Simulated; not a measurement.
Program: an electronic-structure code.

Input file:

```yaml
accuracy: low
crystal:
  lattice:
    - [8.337162, 0.0, 0.0]
    - [-4.168581, 7.220194, 0.0]
    - [0.0, 0.0, 19.496246]
  atoms:
    - { symbol: Mn, position: [0.0, 0.0, 0.0512919], spin: 3.5 }
    - { symbol: I, position: [0.1666667, 0.3333333, 0.1359212] }
    - { symbol: I, position: [0.3333333, 0.1666667, 0.333205] }
    - { symbol: Mn, position: [0.0, 0.5, 0.0512919], spin: 3.5 }
    - { symbol: I, position: [0.1666667, 0.8333333, 0.1359212] }
    - { symbol: I, position: [0.3333333, 0.6666667, 0.333205] }
    - { symbol: Mn, position: [0.5, 0.0, 0.0512919], spin: 3.5 }
    - { symbol: I, position: [0.6666667, 0.3333333, 0.1359212] }
    - { symbol: I, position: [0.8333333, 0.1666667, 0.333205] }
    - { symbol: Mn, position: [0.5, 0.5, 0.0512919], spin: 3.5 }
    - { symbol: I, position: [0.6666667, 0.8333333, 0.1359212] }
    - { symbol: I, position: [0.8333333, 0.6666667, 0.333205] }
    - { symbol: C, position: [0.3249353, 0.4146812, 0.4844436], spin: 1.0 }
    - { symbol: H, position: [0.3181882, 0.4099569, 0.5408647] }
magnetization:
  spin_polarized: true
basis:
  ecutwfc: 420.0
kpoints:
  mp_grid: { grid: [2, 2, 1] }
hamiltonian:
  xc: pbesol
scf:
  occupations: { method: fermi_dirac, width: 0.02 }
  lower_state_search: "off"
  max_iter: 92
md:
  timestep: 0.5
  n_steps: 25
  ensemble: nvt_langevin
  initial_velocities: zero
  seed: 712001
  initial_site_velocities:
    - { site: 12, velocity: [0.011067, 0.0, -0.013189] }
    - { site: 13, velocity: [0.011067, 0.0, -0.013189] }
  constraints: [{ sites: [0, 3, 6, 9] }]
  temperature_schedule: [{ n_steps: 500, end_temperature: 100.0 }]
```

Run as:

```bash
$ dft run input.yaml --threads 4 --pin off --max-ram 10240MiB --backend cpu --events-out ev --progress --plain --runs-dir out
```

**Question.** What does the program answer?

**Answer.** The input was rejected before any iteration.

```
Error: 2 input errors — fix all and re-run
  1. invalid value for `md.temperature`: is required — the nvt_* ensembles, npt_langevin and the maxwell_boltzmann velocity draw need a target temperature in K
  2. invalid value for `md.initial_site_velocities`: a typed velocity only applies to ensemble: nve — a thermostat acts on every atom and takes it away within about 1/md.friction (nvt_langevin, npt_langevin) or a few md.nose_hoover.tau (nvt_nose_hoover); run nve, or drop the list
```

Run time: the PBEsol dynamics run behind this (14 atoms in its input) lasted 0.03 s of wall time on 4 threads of Intel Xeon Platinum 8488C (Sapphire Rapids). The host was shared with other jobs. The program was a development build.
